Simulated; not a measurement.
# Rh: the γ surface of a lattice plane

A grid of calculations on Rh (P6_3/mmc, No. 194; 8 atoms in the cell), to see where the energy is lowest and how it rises around there.

Method: DFT LDA, scalar-relativistic, plane waves, PAW.

3 further runs of the same task are left out: 2 that didn't finish, 1 set aside as unsound or not needed.

## (1) The starting structure

Symmetry: P6_3/mmc, No. 194, hexagonal system. Conventional cell: a = 2.692 Å, b = 2.692 Å, c = 8.798 Å, α = 90.00°, β = 90.00°, γ = 120.00°. Rh (site symmetry -3m) is surrounded by 12 Rh at 2.69 Å. Rh (site symmetry -6m2) is surrounded by 12 Rh at 2.69 Å.

Coordinates:

```
Rh
1.0
     2.69174    0.00000    0.00000
    -1.34587    2.33112    0.00000
     0.00000    0.00000    8.79807
Rh
4
Direct
  0.00000 0.00000 0.00000
  0.33333 0.66667 0.25000
  0.00000 0.00000 0.50000
  0.66667 0.33333 0.75000
```

The structure comes from the Materials Project (structure only).

## (2) A first look at the start

Input file input.yaml:

```yaml
crystal:
  lattice:
    - [2.6917446234, 0.0, 0.0]
    - [-1.3458723117, 2.3311192244, 0.0]
    - [0.0, 0.0, 8.79807013]
  atoms:
    - { symbol: Rh, position: [0.0, 0.0, 0.0] }
    - { symbol: Rh, position: [0.33333333, 0.66666667, 0.25] }
    - { symbol: Rh, position: [0.0, 0.0, 0.5] }
    - { symbol: Rh, position: [0.66666667, 0.33333333, 0.75] }
basis:
  ecutwfc: 420
kpoints:
  mp_grid: { grid: [9, 9, 2] }
hamiltonian:
  xc: lda
  pseudopotentials: { kind: paw, paw: { folder: soft_1 } }
scf:
  occupations: { method: gaussian, width: 0.1 }
output:
  forces: true
  stress: true
  eigenvalues: true
```

On the command line:

```console
$ dft run input.yaml --threads 4 --pin off --max-ram 8192MiB --backend cpu --events-out ev --progress --plain --runs-dir out
```

Log, cut to the lines that bear on the results:

```text
[...]
SCF converged after 8 iterations
Free energy (F): -25114.602110 eV
[...]
E sigma→0 (E₀):  -25114.587740 eV
Entropy (-TS):   -0.028740 eV (-7.185 meV/atom)
Fermi energy:    21.992925 eV
[...]
--- Forces (eV/Å), atoms counted from 1 ---
  atom   1  Rh     0.00000000     0.00000000     0.00000000
  atom   2  Rh    -0.00000000     0.00000000    -0.00000000
  atom   3  Rh     0.00000000    -0.00000000     0.00000000
  atom   4  Rh     0.00000000    -0.00000000     0.00000000
[...]
--- Stress (GPa, compression-positive) ---
      -10.937456       0.000000      -0.000000
       -0.000000     -10.937456      -0.000000
       -0.000000      -0.000000     -12.959041
  P = ⅓ Tr σ = -11.6113 GPa (-116.113 kbar)
--- Band table (eV; the first three rows and the last of 24) ---
[...]
```

Wall time 1.6 s (4 threads of Arm Neoverse N1, shared host); peak memory 0.34 GiB.

From the probe: pressure -11.6 GPa, largest force 0.00 eV/Å, gap on this mesh none (metal). Stress or forces are large, so a loose relaxation on a coarse mesh comes first.

## (3) Coarse relaxation

input.yaml: that of step 2 with these lines changed.

```diff
@@ -23 +23,6 @@
   eigenvalues: true
+relax:
+  adjacent_minimum: "off"
+  f_tol: 0.05
+  max_steps: 80
+  cell: { stress_tol: 0.5 }
```

On the command line:

```console
$ dft run input.yaml --threads 4 --pin off --max-ram 8192MiB --backend cpu --events-out ev --progress --plain --runs-dir out
```

Log:

```text
Warning: <dir> the record states the generating functional pbe (its physics header spells it `PBE`), which answers neither for hamiltonian.xc's functional nor for the lda family's — results may be inconsistent (PPs are generated against a specific XC)
Warning: RAYON_NUM_THREADS=4 ignored (pool sized by the plan → 4); use --threads N
Engine: dft, aarch64-unknown-linux-gnu
Pseudopotentials: kind: paw
Pseudopotential: Rh, paw, valence charge 17, recommended cutoff 420 eV (normal), <dir>
Functional definition: SPW92
  exchange = slater_x
  correlation = pw_c
Crystal: 4 atoms, lattice volume = 55.206 Å³
Basis set: ecut = 420 eV, 1091 PW (Γ)
Bands: 41, of which v1, the nominal top of the filled ones, is band 34 counted from 1 (33 counted from 0)
Symmetry: 24 space group operations
Space group: P63/mmc (ITA 194), of the structure as read, at distance tolerance 3.8e-5 Å
k-points: 24 of 162
Non-local potential: Rh, projectors of the file, l = 0: 3, l = 1: 2, l = 2: 2, l = 3: 1
PAW form: soft (Blöchl's): semilocal exchange-correlation on the pseudo side does not see the compensation charge
PAW frozen core: Rh, regenerated for the run's functional, and the local potential with it (the file was generated under x = pbe(κ = 0.804, μ = 0.2195149727645171), c = pbe(β = 0.06672455060314922))
PAW one-centre angular grid: Rh, 590 points (default); XC on 64 Gauss nodes
Initial density: superposition of atomic densities (chi_scale 0.1, normalization cell)
Initial wavefunctions: pseudopotential atomic-orbital guess
Functional: x = slater, c = lda
SCF iter   1: F=—  HF=-25117.092163 eV  |F-HF|=—  |Δ(HF+E_count)|=         —  Δρ=1.22e-1  dr2=7.73e0  ethr=3.10e-3  ⟨swp⟩=5.1  Hψ=3101  notcnv=0
preconditioner: auto → Kerker (q_TF=auto, 2.825 Å⁻¹)  [metal: Δε(μ)=0.073 eV  Ē_g=6.675 eV  σ=0.100 eV  W_gap=0.39  n_scr=24 (ndim 8)  ℏωp=30.0 eV  f_vac=0.000  D(μ)=4.39/eV (n_scr^D=52)]
SCF iter   2: F=—  HF=-25115.038435 eV  |F-HF|=—  |Δ(HF+E_count)|=    2.05e0  Δρ=5.35e-2  dr2=1.42e0  ethr=3.10e-3  ⟨swp⟩=2.0  Hψ=1749  notcnv=0  defer=16
SCF iter   3: F=—  HF=-25114.606498 eV  |F-HF|=—  |Δ(HF+E_count)|=   4.32e-1  Δρ=1.10e-2  dr2=3.30e-2  ethr=2.09e-3  ⟨swp⟩=2.0  Hψ=1529  notcnv=0  defer=16
SCF iter   4: F=—  HF=-25114.602141 eV  |F-HF|=—  |Δ(HF+E_count)|=   4.36e-3  Δρ=1.13e-3  dr2=4.58e-4  ethr=4.85e-5  ⟨swp⟩=2.0  Hψ=1888  notcnv=0  defer=16
SCF iter   5: F=—  HF=-25114.602110 eV  |F-HF|=—  |Δ(HF+E_count)|=   3.14e-5  Δρ=3.61e-4  dr2=4.37e-5  ethr=6.73e-7  ⟨swp⟩=1.2  Hψ=1093  notcnv=0  defer=16
SCF iter   6: F=—  HF=-25114.602111 eV  |F-HF|=—  |Δ(HF+E_count)|=   9.59e-7  Δρ=8.03e-5  dr2=3.23e-6  ethr=6.43e-8  ⟨swp⟩=1.0  Hψ=966  notcnv=0  defer=16
SCF iter   7: F=—  HF=-25114.602110 eV  |F-HF|=—  |Δ(HF+E_count)|=   4.55e-7  Δρ=1.83e-5  dr2=1.07e-7  ethr=4.75e-9  ⟨swp⟩=1.9  Hψ=1232  notcnv=0  defer=16
SCF iter   8: F=-25114.602110 eV  HF=-25114.602110 eV  |F-HF|=5.73e-9  |Δ(HF+E_count)|=   1.28e-8  Δρ=4.58e-6  dr2=8.82e-9  ethr=1.47e-10  ⟨swp⟩=6.5  Hψ=3208  notcnv=0
SCF 1 converged in 8 iterations: F = -25114.602110 eV  dr2 = 8.82e-9
relax step   1: F+E_penalty+E_count = -25114.60211027 eV  Δ(F+E_penalty+E_count) = +0.000e0 eV  max|allowed force component| = 4.626e-17 eV/Å  Δτ_max = 0.0000 Å  P = -11.611 GPa  Ω = 55.206 Å³  (8 SCF iters, dr2 threshold 1.00e-7 eV, accepted)
Crystal: 4 atoms, lattice volume = 50.807 Å³
Basis set: ecut = 420 eV, 1019 PW (Γ)
Initial density: handed on by an earlier stage of this run
Initial wavefunctions: those handed on with the density
iter 1 solved again at ethr=2.52e-5 eV; its pass at ethr=3.10e-3 eV (dr2=1.71e-2 eV) is discarded
SCF iter   1: F=—  HF=-25114.592775 eV  |F-HF|=—  |Δ(HF+E_count)|=         —  Δρ=7.72e-3  dr2=1.76e-2  ethr=2.52e-5  ⟨swp⟩=1.3  Hψ=4207  notcnv=0
preconditioner: auto → Kerker (q_TF=auto, 2.864 Å⁻¹)  [metal: Δε(μ)=0.060 eV  Ē_g=7.247 eV  σ=0.100 eV  W_gap=0.33  n_scr=24 (ndim 8)  ℏωp=31.3 eV  f_vac=0.000  D(μ)=4.84/eV (n_scr^D=64)]
SCF iter   2: F=—  HF=-25114.590829 eV  |F-HF|=—  |Δ(HF+E_count)|=   1.95e-3  Δρ=4.43e-3  dr2=4.78e-3  ethr=2.52e-5  ⟨swp⟩=2.1  Hψ=1370  notcnv=0
SCF iter   3: F=—  HF=-25114.590476 eV  |F-HF|=—  |Δ(HF+E_count)|=   3.53e-4  Δρ=5.85e-4  dr2=9.08e-5  ethr=7.03e-6  ⟨swp⟩=2.2  Hψ=1314  notcnv=0
SCF iter   4: F=—  HF=-25114.590465 eV  |F-HF|=—  |Δ(HF+E_count)|=   1.15e-5  Δρ=1.24e-4  dr2=6.14e-6  ethr=1.34e-7  ⟨swp⟩=2.1  Hψ=1572  notcnv=0
iter 5 did not close the SCF: its close was put off for the readings that it lacked (scf_convergence_deferred on its scf_iter line)
SCF iter   5: F=-25114.590464 eV  HF=-25114.590464 eV  |F-HF|=9.26e-8  |Δ(HF+E_count)|=   1.20e-7  Δρ=1.80e-5  dr2=1.88e-7  ethr=9.03e-9  ⟨swp⟩=2.4  Hψ=1520  notcnv=0
SCF iter   6: F=-25114.590464 eV  HF=-25114.590464 eV  |F-HF|=1.08e-8  |Δ(HF+E_count)|=   1.02e-8  Δρ=6.12e-6  dr2=1.79e-8  ethr=2.77e-10  ⟨swp⟩=2.0  Hψ=3136  notcnv=0
SCF 2 converged in 6 iterations: F = -25114.590464 eV  dr2 = 1.79e-8
relax step   2: F+E_penalty+E_count = -25114.59046443 eV  Δ(F+E_penalty+E_count) = +1.165e-2 eV  max|allowed force component| = 6.592e-17 eV/Å  Δτ_max = 0.0000 Å  P = +14.927 GPa  Ω = 50.807 Å³  energy of the carried Pulay correction = +2.428e-3 eV  (6 SCF iters, dr2 threshold 4.00e-7 eV, rejected (line search))
Crystal: 4 atoms, lattice volume = 53.191 Å³
Basis set: ecut = 420 eV, 1067 PW (Γ)
iter 1 solved again at ethr=7.55e-6 eV; its pass at ethr=3.10e-3 eV (dr2=5.14e-3 eV) is discarded
SCF iter   1: F=—  HF=-25114.687462 eV  |F-HF|=—  |Δ(HF+E_count)|=         —  Δρ=4.15e-3  dr2=5.14e-3  ethr=7.55e-6  ⟨swp⟩=1.1  Hψ=4114  notcnv=0
preconditioner: auto → Kerker (q_TF=auto, 2.842 Å⁻¹)  [metal: Δε(μ)=0.039 eV  Ē_g=6.847 eV  σ=0.100 eV  W_gap=0.21  n_scr=24 (ndim 8)  ℏωp=30.5 eV  f_vac=0.000  D(μ)=5.45/eV (n_scr^D=64)]
SCF iter   2: F=—  HF=-25114.687093 eV  |F-HF|=—  |Δ(HF+E_count)|=   3.69e-4  Δρ=2.44e-3  dr2=1.49e-3  ethr=7.55e-6  ⟨swp⟩=1.0  Hψ=984  notcnv=0
SCF iter   3: F=—  HF=-25114.687005 eV  |F-HF|=—  |Δ(HF+E_count)|=   8.87e-5  Δρ=2.90e-4  dr2=2.71e-5  ethr=2.19e-6  ⟨swp⟩=2.2  Hψ=1308  notcnv=0
SCF iter   4: F=—  HF=-25114.686989 eV  |F-HF|=—  |Δ(HF+E_count)|=   1.55e-5  Δρ=7.73e-5  dr2=2.56e-6  ethr=3.99e-8  ⟨swp⟩=1.6  Hψ=1257  notcnv=0
SCF iter   5: F=—  HF=-25114.686993 eV  |F-HF|=—  |Δ(HF+E_count)|=   3.65e-6  Δρ=1.19e-5  dr2=8.45e-8  ethr=3.77e-9  ⟨swp⟩=2.4  Hψ=1510  notcnv=0
SCF iter   6: F=—  HF=-25114.686993 eV  |F-HF|=—  |Δ(HF+E_count)|=   2.90e-9  Δρ=3.62e-6  dr2=4.78e-9  ethr=1.24e-10  ⟨swp⟩=1.2  Hψ=1138  notcnv=0
SCF iter   7: F=-25114.686993 eV  HF=-25114.686993 eV  |F-HF|=4.04e-10  |Δ(HF+E_count)|=   1.01e-9  Δρ=8.71e-7  dr2=5.11e-10  ethr=5.88e-12  ⟨swp⟩=4.0  Hψ=2917  notcnv=0
SCF 3 converged in 7 iterations: F = -25114.686993 eV  dr2 = 5.11e-10
relax step   3: F+E_penalty+E_count = -25114.68699270 eV  Δ(F+E_penalty+E_count) = -8.488e-2 eV  max|allowed force component| = 4.279e-17 eV/Å  Δτ_max = 0.0000 Å  P = -1.095 GPa  Ω = 53.191 Å³  energy of the carried Pulay correction = +1.087e-3 eV  (7 SCF iters, accepted)
Crystal: 4 atoms, lattice volume = 53.006 Å³
iter 1 solved again at ethr=5.09e-8 eV; its pass at ethr=3.10e-3 eV (dr2=3.46e-5 eV) is discarded
SCF iter   1: F=—  HF=-25114.687779 eV  |F-HF|=—  |Δ(HF+E_count)|=         —  Δρ=3.42e-4  dr2=3.72e-5  ethr=5.09e-8  ⟨swp⟩=2.2  Hψ=4033  notcnv=0
preconditioner: auto → Kerker (q_TF=auto, 2.844 Å⁻¹)  [metal: Δε(μ)=0.045 eV  Ē_g=6.878 eV  σ=0.100 eV  W_gap=0.25  n_scr=24 (ndim 8)  ℏωp=30.6 eV  f_vac=0.000  D(μ)=5.34/eV (n_scr^D=64)]
SCF iter   2: F=—  HF=-25114.687774 eV  |F-HF|=—  |Δ(HF+E_count)|=   4.73e-6  Δρ=1.92e-4  dr2=9.98e-6  ethr=5.09e-8  ⟨swp⟩=2.0  Hψ=1392  notcnv=0
iter 3 did not close the SCF: its close was put off for the readings that it lacked (scf_convergence_deferred on its scf_iter line)
SCF iter   3: F=-25114.687773 eV  HF=-25114.687773 eV  |F-HF|=9.08e-8  |Δ(HF+E_count)|=   9.27e-7  Δρ=2.63e-5  dr2=2.19e-7  ethr=1.47e-8  ⟨swp⟩=2.2  Hψ=1273  notcnv=0
iter 4 did not close the SCF: its close was put off for the readings that it lacked (scf_convergence_deferred on its scf_iter line)
SCF iter   4: F=-25114.687773 eV  HF=-25114.687773 eV  |F-HF|=6.27e-9  |Δ(HF+E_count)|=   4.71e-8  Δρ=5.65e-6  dr2=1.57e-8  ethr=3.22e-10  ⟨swp⟩=1.8  Hψ=1338  notcnv=0
iter 5 did not close the SCF: its close was put off for the readings that it lacked (scf_convergence_deferred on its scf_iter line)
SCF iter   5: F=-25114.687773 eV  HF=-25114.687773 eV  |F-HF|=3.27e-10  |Δ(HF+E_count)|=   1.03e-9  Δρ=9.08e-7  dr2=5.79e-10  ethr=2.31e-11  ⟨swp⟩=2.4  Hψ=1463  notcnv=0
SCF iter   6: F=-25114.687773 eV  HF=-25114.687773 eV  |F-HF|=2.55e-11  |Δ(HF+E_count)|=  3.27e-11  Δρ=2.78e-7  dr2=3.78e-11  ethr=1.00e-12  ⟨swp⟩=1.0  Hψ=2151  notcnv=0
SCF 4 converged in 6 iterations: F = -25114.687773 eV  dr2 = 3.78e-11
relax step   4: F+E_penalty+E_count = -25114.68777318 eV  Δ(F+E_penalty+E_count) = -7.805e-4 eV  max|allowed force component| = 1.272e-17 eV/Å  Δτ_max = 0.0000 Å  P = -0.003 GPa  Ω = 53.006 Å³  energy of the carried Pulay correction = +1.188e-3 eV  (6 SCF iters, dr2 threshold 4.00e-7 eV, accepted)
Initial wavefunctions: pseudopotential atomic-orbital guess (no wavefunctions were taken with the density)
iter 1 solved again at ethr=4.79e-8 eV; its pass at ethr=3.10e-3 eV (dr2=3.26e-5 eV) is discarded
SCF iter   1: F=—  HF=-25114.686532 eV  |F-HF|=—  |Δ(HF+E_count)|=         —  Δρ=7.75e-5  dr2=2.87e-7  ethr=4.79e-8  ⟨swp⟩=3.1  Hψ=5666  notcnv=0
preconditioner: auto → Kerker (q_TF=auto, 2.844 Å⁻¹)  [metal: Δε(μ)=0.045 eV  Ē_g=6.878 eV  σ=0.100 eV  W_gap=0.25  n_scr=24 (ndim 8)  ℏωp=30.6 eV  f_vac=0.000  D(μ)=5.35/eV (n_scr^D=64)]
SCF iter   2: F=—  HF=-25114.686526 eV  |F-HF|=—  |Δ(HF+E_count)|=   5.44e-6  Δρ=4.06e-5  dr2=7.40e-8  ethr=4.22e-10  ⟨swp⟩=1.8  Hψ=1069  notcnv=0
iter 3 did not close the SCF: its close was put off for the readings that it lacked (scf_convergence_deferred on its scf_iter line)
SCF iter   3: F=-25114.686526 eV  HF=-25114.686526 eV  |F-HF|=1.71e-10  |Δ(HF+E_count)|=   5.29e-8  Δρ=1.96e-6  dr2=2.00e-10  ethr=1.09e-10  ⟨swp⟩=1.0  Hψ=1016  notcnv=0
iter 4 did not close the SCF: its close was put off for the readings that it lacked (scf_convergence_deferred on its scf_iter line)
SCF iter   4: F=-25114.686526 eV  HF=-25114.686526 eV  |F-HF|=0.00e0  |Δ(HF+E_count)|=  2.00e-10  Δρ=1.93e-7  dr2=5.39e-12  ethr=1.00e-12  ⟨swp⟩=1.6  Hψ=1090  notcnv=0
iter 5 did not close the SCF: its close was put off for the readings that it lacked (scf_convergence_deferred on its scf_iter line)
SCF iter   5: F=-25114.686526 eV  HF=-25114.686526 eV  |F-HF|=0.00e0  |Δ(HF+E_count)|=  7.28e-12  Δρ=3.19e-8  dr2=3.40e-13  ethr=1.00e-12  ⟨swp⟩=1.0  Hψ=984  notcnv=0
iter 6 did not close the SCF: its close was put off for the readings that it lacked (scf_convergence_deferred on its scf_iter line)
SCF iter   6: F=-25114.686526 eV  HF=-25114.686526 eV  |F-HF|=3.64e-12  |Δ(HF+E_count)|=  3.64e-12  Δρ=5.14e-9  dr2=2.10e-14  ethr=1.00e-12  ⟨swp⟩=1.0  Hψ=984  notcnv=0
SCF iter   7: F=-25114.686526 eV  HF=-25114.686526 eV  |F-HF|=3.64e-12  |Δ(HF+E_count)|=    0.00e0  Δρ=1.32e-9  dr2=1.61e-15  ethr=1.00e-12  ⟨swp⟩=1.0  Hψ=2064  notcnv=0
SCF 5 converged in 7 iterations: F = -25114.686526 eV  dr2 = 1.61e-15
relax step   5: F+E_penalty+E_count = -25114.68652639 eV  Δ(F+E_penalty+E_count) = +1.247e-3 eV  max|allowed force component| = 3.469e-18 eV/Å  Δτ_max = 0.0000 Å  P = -0.007 GPa  Ω = 53.006 Å³  stress off target by 8.94e-2 GPa  SCF on the basis re-selected at this cell (its energy is not comparable with the rows above)  (7 SCF iters)
basis re-selected at this cell: Δ(F+E_penalty+E_count) = +1.247e-3 eV, ΔP = -0.004 GPa vs the last step (what re-selecting the basis moved, of the pressure what is left beyond the Pulay correction that the steps carried, after the strain that the cell walked since its last selection, with what the two solves' SCF thresholds leave and, on support functions, any second-order correction that the steps lacked; it is no measure of the basis error at this ecutwfc). This SCF's stress stands 8.94e-2 GPa from its target on what of the cell is left free (relax.cell.stress_tol is 5.00e-1 GPa) and its largest allowed force component is 3.47e-18 eV/Å (relax.f_tol is 5.00e-2 eV/Å): within both
SCF converged after 7 iterations
Free energy (F): -25114.686526 eV
Harris-Foulkes:  -25114.686526 eV  (|F-HF|=3.64e-12)
Internal energy: -25114.659790 eV  (E = F + TS)
E sigma→0 (E₀):  -25114.673158 eV
Entropy (-TS):   -0.026737 eV (-6.684 meV/atom)
Fermi energy:    23.186262 eV
--- Per-component energies (eV) ---
  E_band       = -294.569888
  E_kinetic    = 2155.926929
  E_local      = -5726.168545  (includes V_loc(G=0)·N_el)
  E_nonlocal   = 1216.148783
  E_hartree    = 2122.088566
  E_xc         = -805.423903
  E_vxc        = -1015.009772  (∫ρ·V_xc dr)
  E_paw        = -13921.429434  (= ΣΔE_a)
  E_vpaw       = -1169.644317  (= ΣTr[D̂ρ^β])
  E_aug_tail   = -0.000096  (compensation charges beyond the density's cutoff)
  E_ewald      = -10158.292016
  E_core_change = 2.489928  (= ΣΔE_core)
  E_smearing   = -0.026737  (= −TS)
  E_closure    = -0.000000  (closes the sum)
  Σ components = -25114.686526   (vs F -25114.686526, Δ=0.00e0)
--- Forces (eV/Å), atoms counted from 1 ---
  atom   1  Rh    -0.00000000     0.00000000    -0.00000000
  atom   2  Rh     0.00000000     0.00000000     0.00000000
  atom   3  Rh    -0.00000000     0.00000000     0.00000000
  atom   4  Rh    -0.00000000     0.00000000    -0.00000000
  max |Σ_I F_I| component: 4.63e-18 eV/Å
--- Stress (GPa, compression-positive) ---
        0.033703      -0.000000       0.000000
        0.000000       0.033703      -0.000000
        0.000000      -0.000000      -0.089381
  P = ⅓ Tr σ = -0.0073 GPa (-0.073 kbar)
--- Band table (eV; the first three rows and the last of 24) ---
  k-point 0: bands = ["-55.6785", "-55.6319", "-55.5797", "-55.5324", "-24.0095", "-23.6098", "-23.5726", "-23.2591", "-23.2591", "-23.2227", "-23.2227", "-23.1639", "-23.1639", "-23.1581", "-23.1270", "-23.1270", "14.8495", "16.6714", "16.6821", "16.7170", "19.7542", "19.8067", "19.8067", "19.8097", "19.8628", "19.8628", "19.9044", "20.2622", "20.2622", "20.4050", "20.4050", "21.6501", "21.6501", "22.2485", "22.2485", "22.8366", "22.8366", "23.6550", "23.6550", "23.8448", "32.1466"]
  k-point 1: bands = ["-55.6605", "-55.6605", "-55.5508", "-55.5508", "-23.8887", "-23.8887", "-23.2863", "-23.2863", "-23.2443", "-23.2443", "-23.2443", "-23.2443", "-23.1420", "-23.1420", "-23.1420", "-23.1420", "15.4775", "15.4775", "16.8299", "16.8299", "19.6654", "19.6654", "19.9678", "19.9678", "19.9678", "19.9678", "20.1381", "20.1381", "20.1381", "20.1381", "21.9598", "21.9598", "21.9786", "21.9786", "21.9786", "21.9786", "23.2754", "23.2754", "23.2754", "23.2754", "34.6898"]
  k-point 2: bands = ["-55.6650", "-55.6218", "-55.5695", "-55.5256", "-23.9771", "-23.6168", "-23.5856", "-23.3322", "-23.2823", "-23.2766", "-23.2406", "-23.2221", "-23.2026", "-23.1819", "-23.1705", "-23.1395", "15.2945", "17.0145", "17.0827", "17.1231", "19.1154", "19.3950", "19.5988", "19.6173", "19.7500", "20.1020", "20.1147", "20.3775", "20.5889", "20.5999", "20.7167", "21.1551", "21.3571", "21.8284", "22.3706", "22.7922", "22.8451", "23.0965", "23.7105", "26.2211", "32.0643"]
  k-point 23: bands = ["-55.5335", "-55.5335", "-55.4813", "-55.4813", "-23.7814", "-23.7814", "-23.7665", "-23.7665", "-23.6282", "-23.6282", "-23.6070", "-23.6070", "-23.3691", "-23.3691", "-23.3656", "-23.3656", "17.6474", "17.6474", "18.2820", "18.2820", "18.6614", "18.6614", "18.8653", "18.8653", "19.8194", "19.8194", "19.8217", "19.8217", "21.3161", "21.3161", "22.0621", "22.0621", "23.3349", "23.3349", "23.5897", "23.5897", "30.2360", "30.2360", "30.3902", "30.3902", "31.1484"]
--- Relaxed structure (4 steps of the walk, 3 accepted, 1 SCFs on fresh bases) ---
  F+E_penalty+E_count = -25114.68652639 eV   max|allowed force component| = 3.469e-18 eV/Å   (the final SCF, on the basis selected at the relaxed cell)
  cell:  # Å, volume = 53.0060 Å³
    - [2.6602205472140885, 0.0, 0.0]
    - [-1.3301102736070443, 2.303818573556742, -1.2366902430214925e-18]
    - [0.0, -4.6674950699156105e-18, 8.648861428652099]
  atoms:
    - { symbol: Rh, position: [-2.018978056225884e-36, -4.4106097824819666e-36, -3.562885446325452e-39] }
    - { symbol: Rh, position: [0.3333333333333333, 0.6666666666666666, 0.25] }
    - { symbol: Rh, position: [0.0, 0.0, 0.5] }
    - { symbol: Rh, position: [0.6666666666666665, 0.3333333333333333, 0.7500000000000001] }
```

It took 6.8 s on 4 threads of Arm Neoverse N1, shared host; peak memory 0.36 GiB.

Relaxation path:

| step | energy from step 1 (eV/cell) | largest force component (eV/Å) | pressure (GPa) | volume (Å³) |
| --- | --- | --- | --- | --- |
| 1 | 0.0000 | 0.0000 | -11.61 | 55.21 |
| 2 | 0.0116 | 0.0000 | 14.93 | 50.81 |
| 3 | -0.0849 | 0.0000 | -1.09 | 53.19 |
| 4 | -0.0857 | 0.0000 | 0.00 | 53.01 |
| 5 | -0.0844 | 0.0000 | -0.01 | 53.01 |

Step 1 is the start. Step 5 repeats the geometry before it on a plane-wave basis chosen anew for that cell, so its energy need not be comparable with the rows above. Step 2 was tried and not accepted.

|  | before | after | change |
| --- | --- | --- | --- |
| a (Å) | 2.692 | 2.660 | -1.2 % |
| b (Å) | 2.692 | 2.660 | -1.2 % |
| c (Å) | 8.798 | 8.649 | -1.7 % |
| volume (Å³/atom) | 13.80 | 13.25 | -4.0 % |
| shortest distance (Å) | 2.692 | 2.652 | -1.5 % |
| space group (0.01 Å) | P6_3/mmc | P6_3/mmc | same |

Forces and stress were held to the start's 24 operations: a distortion of lower symmetry was not tested.

(Continued in part 2 of 3.)
